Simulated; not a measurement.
# Trimethylarsine (C3H9As): a spread of methods and bases

Aim: run trimethylarsine (C3H9As) under a spread of inputs, and see what each costs and gives.

Method: the settings change from run to run; program: unnamed code, Gaussian basis.

### 1 The molecule

The structure was relaxed beforehand with PBE0-D4 in a triple-zeta def2 set.

13 atoms, charge 0, spin multiplicity 1.

Atoms are counted from 1 here; the program's logs count them from 0.

Bond lengths: C1–As2 1.965 Å, C1–H5 1.091 Å, C1–H6 1.092 Å, C1–H7 1.091 Å, As2–C3 1.965 Å, As2–C4 1.965 Å, C3–H8 1.092 Å, C3–H9 1.091 Å, C3–H10 1.091 Å, C4–H11 1.091 Å, C4–H12 1.091 Å, C4–H13 1.092 Å. Angles: As2–C1–H5 109.3°, As2–C1–H6 111.2°, As2–C1–H7 109.3°, H5–C1–H6 109.3°, H5–C1–H7 108.3°, H6–C1–H7 109.3°, C1–As2–C3 97.0°, C1–As2–C4 97.0°, C3–As2–C4 97.0°, As2–C3–H8 111.2°, As2–C3–H9 109.3°, As2–C3–H10 109.3°, H8–C3–H9 109.3°, H8–C3–H10 109.3°, H9–C3–H10 108.3°, As2–C4–H11 109.3°, As2–C4–H12 109.3°, As2–C4–H13 111.2° and more.

### 2 r2SCAN0/cc-pVTZ-DK

Options: charge +1, multiplicity 2, density fitting with def2-universal-jkfit.

in.yaml reads:

```yaml
crystal:
  periodic: [false, false, false]
  atoms:
    - {symbol: C, position_ang: [-0.577263, 1.427429, -0.711852]}
    - {symbol: As, position_ang: [0.600070, -0.141278, -0.830237]}
    - {symbol: C, position_ang: [1.410306, 0.033529, 0.951331]}
    - {symbol: C, position_ang: [-0.747503, -1.487730, -0.348442]}
    - {symbol: H, position_ang: [0.024032, 2.335825, -0.770745]}
    - {symbol: H, position_ang: [-1.141091, 1.427930, 0.223234]}
    - {symbol: H, position_ang: [-1.272898, 1.421398, -1.552245]}
    - {symbol: H, position_ang: [0.647336, 0.173119, 1.719886]}
    - {symbol: H, position_ang: [1.987670, -0.864590, 1.175471]}
    - {symbol: H, position_ang: [2.088716, 0.887891, 0.957492]}
    - {symbol: H, position_ang: [-0.255189, -2.445647, -0.174575]}
    - {symbol: H, position_ang: [-1.449744, -1.607895, -1.174654]}
    - {symbol: H, position_ang: [-1.294341, -1.194783, 0.550136]}
basis:
  gaussian: {orbitals: cc-pVTZ-DK, fitting: {mean_field: def2-universal-jkfit}}
total_charge: 1
magnetization: {spin_polarized: true, initial_magnetization: 1}
hamiltonian: {xc: {name: r2SCAN0}}
```

Command:

```bash
dft run in.yaml --threads 4 --pin off --events-out ev --progress --plain --max-ram 10444MiB
```

The log of the run:

```text
Functional definition: r2SCAN0
  name "r2SCAN0"
  cite "Bursch, Neugebauer, Ehlert & Grimme, J. Chem. Phys. 156, 134105 (2022) doi:10.1063/5.0086040"
  cite "Furness, Kaplan, Ning, Perdew & Sun, J. Phys. Chem. Lett. 11, 8208 (2020) doi:10.1021/acs.jpclett.0c02405"
  cite "Furness, Kaplan, Ning, Perdew & Sun, J. Phys. Chem. Lett. 11, 9248 (2020) doi:10.1021/acs.jpclett.0c03077"
  parent r2scan
  parameter a = 0.25
  parameter k0 = 0.174
  parameter k1 = 0.065
  parameter a1 = 4.9479
  exchange = (1 - a)*r2scan_x(k0 = k0, k1 = k1, a1 = a1) + a*exact_x
  correlation = r2scan_c
653 factors; integrals over basis functions are off by at most 9.4e-1 eV
mean field evaluation 1: about -64750.4269 eV, gradient 6.2e1 eV
mean field evaluation 2: about -64741.7623 eV, gradient 7.1e1 eV
mean field evaluation 4: about -64767.5941 eV, gradient 2.4e0 eV
mean field evaluation 8: about -64767.6250 eV, gradient 4.2e-2 eV
mean field evaluation 16: about -64767.6250 eV, gradient 9.8e-5 eV
mean field -64767.62503661 eV, -2380.1663190224 hartree, gradient 5.8e-5 eV, S^2 0.753962; 0 other end points of the search recorded, 0 dependent functions left out
reference -64767.62504753 eV, -2380.1663194235 hartree; 30, 29 occupied and 229, 230 virtual orbitals, 653 factors
Total energy: -64767.62504753 eV, -2380.1663194235 hartree
Relativity: scalar
```

Wall time 9.5 s (4 threads of Intel Xeon at 2.70GHz, shared host); peak memory 0.65 GiB.

⟨S²⟩ 0.754.

### 3 B3LYP5/ANO-RCC-VTZP

This run has charge -1, multiplicity 2, high accuracy.

Edit in.yaml of step 2 so:

```diff
@@ -17,5 +17,6 @@
 basis:
-  gaussian: {orbitals: cc-pVTZ-DK, fitting: {mean_field: def2-universal-jkfit}}
-total_charge: 1
+  gaussian: {orbitals: ANO-RCC-VTZP}
+total_charge: -1
 magnetization: {spin_polarized: true, initial_magnetization: 1}
-hamiltonian: {xc: {name: r2SCAN0}}
+hamiltonian: {xc: {name: B3LYP5}}
+accuracy: high
```

The command is unchanged.

The log of the run:

```text
Functional definition: B3LYP5
  name "B3LYP5"
  cite "Stephens, Devlin, Chabalowski & Frisch, J. Phys. Chem. 98, 11623 (1994) doi:10.1021/j100096a001"
  cite "Becke, Phys. Rev. A 38, 3098 (1988) doi:10.1103/PhysRevA.38.3098"
  cite "Lee, Yang & Parr, Phys. Rev. B 37, 785 (1988) doi:10.1103/PhysRevB.37.785"
  cite "Vosko, Wilk & Nusair, Can. J. Phys. 58, 1200 (1980) doi:10.1139/p80-159"
  parameter a0 = 0.2
  parameter ax = 0.72
  parameter ac = 0.81
  exchange = (1 - a0 - ax)*slater_x + ax*b88_x + a0*exact_x
  correlation = (1 - ac)*vwn5_c + ac*lyp_c
4986 factors; integrals over basis functions are off by at most 4.2e-9 eV
mean field evaluation 1: about -64763.8497 eV, gradient 4.9e1 eV
mean field evaluation 2: about -64753.1842 eV, gradient 6.4e1 eV
mean field evaluation 4: about -64774.4413 eV, gradient 2.2e0 eV
mean field evaluation 8: about -64774.6143 eV, gradient 1.0e-1 eV
mean field evaluation 16: about -64774.6144 eV, gradient 4.4e-4 eV
mean field evaluation 32: about -64774.6144 eV, gradient 7.3e-8 eV
mean field evaluation 64: about -64774.4343 eV, gradient 5.0e-2 eV
mean field evaluation 96: about -64774.4249 eV, gradient 1.4e-1 eV
mean field -64774.61443022 eV, -2380.4231744999 hartree, gradient 8.1e-8 eV, S^2 0.750125; 10 other end points of the search recorded, 0 dependent functions left out
reference -64774.61446129 eV, -2380.4231756417 hartree; 31, 30 occupied and 228, 229 virtual orbitals, 4986 factors
Total energy: -64774.61446129 eV, -2380.4231756417 hartree
Relativity: scalar
```

Wall time 4.5 min (4 threads of Intel Xeon at 2.70GHz, shared host); peak memory 3.4 GiB.

⟨S²⟩ 0.750.

### 4 HF/aug-pcseg-2

This run has a point charge of -1.00 e beside it.

Edit in.yaml of step 3 so:

```diff
@@ -17,6 +17,4 @@
 basis:
-  gaussian: {orbitals: ANO-RCC-VTZP}
-total_charge: -1
-magnetization: {spin_polarized: true, initial_magnetization: 1}
-hamiltonian: {xc: {name: B3LYP5}}
-accuracy: high
+  gaussian: {orbitals: aug-pcseg-2, point_charges: [{charge: -1.00, position_ang: [4.760, -0.327, -0.280]}]}
+hamiltonian: {xc: {name: HF}}
+output: {forces: true}
```

Launched as before.

The log of the run:

```text
Functional definition: HF
  name "HF"
  cite "Fock, Z. Phys. 61, 126 (1930) doi:10.1007/BF01340294"
  parent pbe
  exchange = exact_x
  correlation = 0
1915 factors; their error is unknown
mean field evaluation 1: about -64025.5330 eV, gradient 4.1e1 eV
mean field evaluation 2: about -64029.1915 eV, gradient 1.8e1 eV
mean field evaluation 4: about -64030.0516 eV, gradient 7.3e-1 eV
mean field evaluation 8: about -64031.2511 eV, gradient 1.2e0 eV
mean field evaluation 16: about -64026.7442 eV, gradient 4.1e1 eV
mean field -64031.25194250 eV, -2353.1051069454 hartree, gradient 2.6e-5 eV, S^2 0.000000; 0 other end points of the search recorded, 0 dependent functions left out
the calculation of the forces begins
reference -64031.25194250 eV, -2353.1051069454 hartree; 30, 30 occupied and 374, 374 virtual orbitals, 1915 factors
Total energy: -64031.25194250 eV, -2353.1051069454 hartree
Atom 0 at    -0.577263     1.427429    -0.711852 Å, force    -0.294743     0.304120    -0.042418 eV/Å
Atom 1 at     0.600070    -0.141278    -0.830237 Å, force     0.347023     0.009803     0.246981 eV/Å
Atom 2 at     1.410306     0.033529     0.951331 Å, force     0.293584     0.004191     0.182196 eV/Å
Atom 3 at    -0.747503    -1.487730    -0.348442 Å, force    -0.327575    -0.269939     0.028549 eV/Å
Atom 4 at     0.024032     2.335825    -0.770745 Å, force    -0.172642    -0.248297     0.025522 eV/Å
Atom 5 at    -1.141091     1.427930     0.223234 Å, force     0.126230     0.060379    -0.255198 eV/Å
Atom 6 at    -1.272898     1.421398    -1.552245 Å, force     0.127615     0.062831     0.219566 eV/Å
Atom 7 at     0.647336     0.173119     1.719886 Å, force     0.053466    -0.031187    -0.232876 eV/Å
Atom 8 at     1.987670    -0.864590     1.175471 Å, force    -0.021246     0.417584    -0.172607 eV/Å
Atom 9 at     2.088716     0.887891     0.957492 Å, force    -0.072397    -0.441024    -0.064111 eV/Å
Atom 10 at    -0.255189    -2.445647    -0.174575 Å, force    -0.142443     0.265450    -0.038701 eV/Å
Atom 11 at    -1.449744    -1.607895    -1.174654 Å, force     0.122805    -0.021257     0.230038 eV/Å
Atom 12 at    -1.294341    -1.194783     0.550136 Å, force     0.115155    -0.134520    -0.230947 eV/Å
Dipole moment:     0.318730     0.006287     0.209708 e Å
```

Run time: 12 s. Hardware: 4 threads of Intel Xeon at 2.70GHz, shared host; peak memory 2 GiB.

Largest force 0.452 eV/Å, dipole 1.83 D.

### 5 wB97X/def2-TZVP

This run has atoms shaken by 0.15 Å, a grid of angular degree 23, a point charge of 1.00 e beside it.

in.yaml reads:

```yaml
crystal:
  periodic: [false, false, false]
  atoms:
    - {symbol: C, position_ang: [-0.554482, 1.405698, -0.702754]}
    - {symbol: As, position_ang: [0.593722, -0.049107, -0.458991]}
    - {symbol: C, position_ang: [1.298429, -0.252927, 1.249738]}
    - {symbol: C, position_ang: [-0.887793, -1.148774, -0.298355]}
    - {symbol: H, position_ang: [0.127951, 2.216409, -0.754161]}
    - {symbol: H, position_ang: [-1.121852, 1.236395, 0.311195]}
    - {symbol: H, position_ang: [-1.211320, 1.654925, -1.740071]}
    - {symbol: H, position_ang: [0.333222, 0.054499, 1.716870]}
    - {symbol: H, position_ang: [1.603138, -1.065859, 1.415807]}
    - {symbol: H, position_ang: [2.166265, 0.978278, 1.075590]}
    - {symbol: H, position_ang: [0.009947, -2.424273, -0.239135]}
    - {symbol: H, position_ang: [-1.228684, -1.463266, -1.034389]}
    - {symbol: H, position_ang: [-1.336277, -0.946660, 0.596925]}
basis:
  gaussian: {orbitals: def2-TZVP, final_grid: {core_spheres: 8, valence_spheres: 7, degree: 23}, point_charges: [{charge: 1.00, position_ang: [6.042, -0.286, -0.262]}]}
hamiltonian: {xc: {name: wB97X}}
output: {forces: true}
```

Launched as before.

The log of the run:

```text
Functional definition: wB97X
  name "wB97X"
  cite "Chai & Head-Gordon, J. Chem. Phys. 128, 084106 (2008) doi:10.1063/1.2834918"
  cite "Becke, J. Chem. Phys. 107, 8554 (1997) doi:10.1063/1.475007"
  parameter omega = 0.3/bohr
  parameter cx = 0.157706
  parameter cx1 = 0.726479
  parameter cx2 = 1.04760
  parameter cx3 = -5.70635
  parameter cx4 = 13.2794
  parameter css1 = -4.33879
  parameter css2 = 18.2308
  parameter css3 = -31.7430
  parameter css4 = 17.2901
  parameter cos1 = 2.37031
  parameter cos2 = -11.3995
  parameter cos3 = 6.58405
  parameter cos4 = -3.78132
  # The coefficients of nought are those of the uniform gas.
  exchange = spin_sum(e_x_unif_sr(omega)*poly(b97_u_x, 1 - cx, cx1, cx2, cx3, cx4)) + cx*exact_x_sr(omega)
      + exact_x_lr(omega)
  correlation = spin_sum(e_c_pw_same_spin*poly(b97_u_same, 1, css1, css2, css3, css4))
      + integral(e_c_pw_opposite_spin*poly(b97_u_opposite, 1, cos1, cos2, cos3, cos4))
1345 factors; their error is unknown
366 factors; integrals over basis functions are off by at most 1.1e-5 eV
mean field evaluation 1: about -64085.1402 eV, gradient 5.6e1 eV
mean field evaluation 2: about -64087.5391 eV, gradient 4.7e1 eV
mean field evaluation 4: about -64092.4035 eV, gradient 1.9e0 eV
mean field evaluation 8: about -64092.4118 eV, gradient 5.5e-2 eV
mean field evaluation 16: about -64092.5440 eV, gradient 1.4e-4 eV
mean field -64092.54397857 eV, -2355.3575477258 hartree, gradient 2.1e-5 eV, S^2 0.000000; 0 other end points of the search recorded, 0 dependent functions left out
the calculation of the forces begins
reference -64092.54395074 eV, -2355.3575467032 hartree; 30, 30 occupied and 165, 165 virtual orbitals, 1345 factors
Total energy: -64092.54395074 eV, -2355.3575467032 hartree
Atom 0 at    -0.554482     1.405698    -0.702754 Å, force    -2.416381     1.696697     0.247511 eV/Å
Atom 1 at     0.593722    -0.049107    -0.458991 Å, force     2.187845    -2.035976    -6.146905 eV/Å
Atom 2 at     1.298429    -0.252927     1.249738 Å, force    -4.523083    17.381582    -2.186972 eV/Å
Atom 3 at    -0.887793    -1.148774    -0.298355 Å, force    10.257048    -1.355627    10.112995 eV/Å
Atom 4 at     0.127951     2.216409    -0.754161 Å, force     0.156837     1.629120     0.817036 eV/Å
Atom 5 at    -1.121852     1.236395     0.311195 Å, force     0.130112     1.776204    -2.096146 eV/Å
Atom 6 at    -1.211320     1.654925    -1.740071 Å, force     1.624077    -1.815491     3.098055 eV/Å
Atom 7 at     0.333222     0.054499     1.716870 Å, force     1.433960    -0.185386     1.445192 eV/Å
Atom 8 at     1.603138    -1.065859     1.415807 Å, force     5.118379   -11.550098     2.598573 eV/Å
Atom 9 at     2.166265     0.978278     1.075590 Å, force    -2.295356    -4.122609     1.493234 eV/Å
Atom 10 at     0.009947    -2.424273    -0.239135 Å, force    -2.801180     3.093658     0.649583 eV/Å
Atom 11 at    -1.228684    -1.463266    -1.034389 Å, force    -6.823256    -4.310617   -12.086552 eV/Å
Atom 12 at    -1.336277    -0.946660     0.596925 Å, force    -1.965186    -0.196644     2.081381 eV/Å
Dipole moment:    -0.475342     0.150340     0.144837 e Å
```

Wall time 4.4 s (4 threads of Intel Xeon at 2.70GHz, shared host); peak memory 0.6 GiB.

Largest force 18.093 eV/Å, dipole 2.49 D.

### 6 wPBEh/ANO-RCC-VTZP

This run has charge -1, multiplicity 2, restricted open-shell orbitals, high accuracy.

in.yaml reads:

```yaml
crystal:
  periodic: [false, false, false]
  atoms:
    - {symbol: C, position_ang: [-0.577263, 1.427429, -0.711852]}
    - {symbol: As, position_ang: [0.600070, -0.141278, -0.830237]}
    - {symbol: C, position_ang: [1.410306, 0.033529, 0.951331]}
    - {symbol: C, position_ang: [-0.747503, -1.487730, -0.348442]}
    - {symbol: H, position_ang: [0.024032, 2.335825, -0.770745]}
    - {symbol: H, position_ang: [-1.141091, 1.427930, 0.223234]}
    - {symbol: H, position_ang: [-1.272898, 1.421398, -1.552245]}
    - {symbol: H, position_ang: [0.647336, 0.173119, 1.719886]}
    - {symbol: H, position_ang: [1.987670, -0.864590, 1.175471]}
    - {symbol: H, position_ang: [2.088716, 0.887891, 0.957492]}
    - {symbol: H, position_ang: [-0.255189, -2.445647, -0.174575]}
    - {symbol: H, position_ang: [-1.449744, -1.607895, -1.174654]}
    - {symbol: H, position_ang: [-1.294341, -1.194783, 0.550136]}
basis:
  gaussian: {orbitals: ANO-RCC-VTZP}
total_charge: -1
magnetization: {spin_polarized: false, initial_magnetization: 1}
hamiltonian: {xc: {name: wPBEh}}
accuracy: high
output: {forces: true}
```

Launched as before.

The log of the run:

```text
Functional definition: wPBEh
  name "wPBEh"
  cite "Heyd, Scuseria & Ernzerhof, J. Chem. Phys. 118, 8207 (2003) doi:10.1063/1.1564060"
  cite "Krukau, Vydrov, Izmaylov & Scuseria, J. Chem. Phys. 125, 224106 (2006) doi:10.1063/1.2404663"
  cite "Heyd & Scuseria, J. Chem. Phys. 120, 7274 (2004) doi:10.1063/1.1668634"
  cite "Ernzerhof & Perdew, J. Chem. Phys. 109, 3313 (1998) doi:10.1063/1.476928"
  cite "Perdew, Burke & Ernzerhof, Phys. Rev. Lett. 77, 3865 (1996) doi:10.1103/PhysRevLett.77.3865"
  parent pbe
  parameter a = 0.25
  parameter omega = 0.11/bohr
  exchange = wpbe_x - a*pbe_x_sr(omega) + a*exact_x_sr(omega)
  correlation = pbe_c
4986 factors; integrals over basis functions are off by at most 4.2e-9 eV
176 factors; integrals over basis functions are off by at most 1.3e-9 eV
mean field evaluation 1: about -64758.4404 eV, gradient 6.4e1 eV
mean field evaluation 2: about -64758.6295 eV, gradient 6.4e1 eV
mean field evaluation 4: about -64767.7069 eV, gradient 1.0e1 eV
mean field evaluation 8: about -64768.0695 eV, gradient 6.4e-1 eV
mean field evaluation 16: about -64768.0709 eV, gradient 4.7e-3 eV
mean field evaluation 32: about -64768.0709 eV, gradient 3.4e-6 eV
mean field evaluation 64: about -64768.0146 eV, gradient 1.5e0 eV
mean field evaluation 96: about -64767.9242 eV, gradient 5.2e-7 eV
mean field -64768.07091557 eV, -2380.1827047718 hartree, gradient 7.4e-8 eV, S^2 0.750000; 12 other end points of the search recorded, 0 dependent functions left out
the calculation of the forces begins
reference -64768.07091942 eV, -2380.1827049136 hartree; 31, 30 occupied and 228, 229 virtual orbitals, 4986 factors
Total energy: -64768.07091942 eV, -2380.1827049136 hartree
Relativity: scalar
Atom 0 at    -0.577263     1.427429    -0.711852 Å, force    -0.036996     0.032150     0.023856 eV/Å
Atom 1 at     0.600070    -0.141278    -0.830237 Å, force    -0.048442     0.011117     0.067476 eV/Å
Atom 2 at     1.410306     0.033529     0.951331 Å, force    -0.000738     0.006817     0.053992 eV/Å
Atom 3 at    -0.747503    -1.487730    -0.348442 Å, force    -0.040097    -0.021063     0.030370 eV/Å
Atom 4 at     0.024032     2.335825    -0.770745 Å, force     0.045815     0.068172     0.027378 eV/Å
Atom 5 at    -1.141091     1.427930     0.223234 Å, force     0.039178     0.008789    -0.075107 eV/Å
Atom 6 at    -1.272898     1.421398    -1.552245 Å, force    -0.072922    -0.015490    -0.044169 eV/Å
Atom 7 at     0.647336     0.173119     1.719886 Å, force     0.066212    -0.010256    -0.052518 eV/Å
Atom 8 at     1.987670    -0.864590     1.175471 Å, force     0.017393    -0.078915     0.031376 eV/Å
Atom 9 at     2.088716     0.887891     0.957492 Å, force     0.026713     0.081514     0.011386 eV/Å
Atom 10 at    -0.255189    -2.445647    -0.174575 Å, force     0.038157    -0.064165     0.043815 eV/Å
Atom 11 at    -1.449744    -1.607895    -1.174654 Å, force    -0.071221     0.012430    -0.047675 eV/Å
Atom 12 at    -1.294341    -1.194783     0.550136 Å, force     0.036948    -0.031100    -0.070181 eV/Å
Dipole moment:     0.352409    -0.081726    -0.489588 e Å
```

Run time: 7.8 min. Hardware: 4 threads of Intel Xeon at 2.70GHz, shared host; peak memory 3.6 GiB.

Largest force 0.087 eV/Å.

### 7 B3LYP/def2-SVPD

Options: multiplicity 3, restricted open-shell orbitals, D3(BJ) with three-body dispersion.

Edit in.yaml of step 6 so:

```diff
@@ -17,7 +17,4 @@
 basis:
-  gaussian: {orbitals: ANO-RCC-VTZP}
-total_charge: -1
-magnetization: {spin_polarized: false, initial_magnetization: 1}
-hamiltonian: {xc: {name: wPBEh}}
-accuracy: high
-output: {forces: true}
+  gaussian: {orbitals: def2-SVPD}
+magnetization: {spin_polarized: false, initial_magnetization: 2}
+hamiltonian: {xc: {name: B3LYP}, dispersion: d3bjatm}
```

Launched as before.

The log of the run:

```text
Functional definition: B3LYP
  name "B3LYP"
  cite "Stephens, Devlin, Chabalowski & Frisch, J. Phys. Chem. 98, 11623 (1994) doi:10.1021/j100096a001"
  cite "Becke, Phys. Rev. A 38, 3098 (1988) doi:10.1103/PhysRevA.38.3098"
  cite "Lee, Yang & Parr, Phys. Rev. B 37, 785 (1988) doi:10.1103/PhysRevB.37.785"
  cite "Vosko, Wilk & Nusair, Can. J. Phys. 58, 1200 (1980) doi:10.1139/p80-159"
  parameter a0 = 0.2
  parameter ax = 0.72
  parameter ac = 0.81
  exchange = (1 - a0 - ax)*slater_x + ax*b88_x + a0*exact_x
  correlation = (1 - ac)*vwn_rpa_c + ac*lyp_c
1513 factors; their error is unknown
mean field evaluation 1: about -64072.3209 eV, gradient 7.2e1 eV
mean field evaluation 2: about -64053.2165 eV, gradient 1.0e2 eV
mean field evaluation 4: about -64084.8505 eV, gradient 1.3e1 eV
mean field evaluation 8: about -64085.4427 eV, gradient 4.7e-1 eV
mean field evaluation 16: about -64085.6125 eV, gradient 8.1e-3 eV
mean field evaluation 32: about -64085.6126 eV, gradient 2.9e-5 eV
mean field evaluation 64: about -64085.6115 eV, gradient 8.8e-2 eV
mean field evaluation 96: about -64085.6126 eV, gradient 5.7e-3 eV
mean field evaluation 128: about -64069.6875 eV, gradient 6.4e1 eV
mean field -64085.61257439 eV, -2355.1028233206 hartree, gradient 2.7e-6 eV, S^2 2.000000; 9 other end points of the search recorded, 0 dependent functions left out
reference -64085.61288955 eV, -2355.1028349022 hartree; 31, 29 occupied and 139, 141 virtual orbitals, 1513 factors
Total energy: -64086.10597677 eV, -2355.1209555233 hartree
```

Run time: 45 s. Hardware: 4 threads of Intel Xeon at 2.70GHz, shared host; peak memory 0.91 GiB.

(Continued in part 2 of 2.)
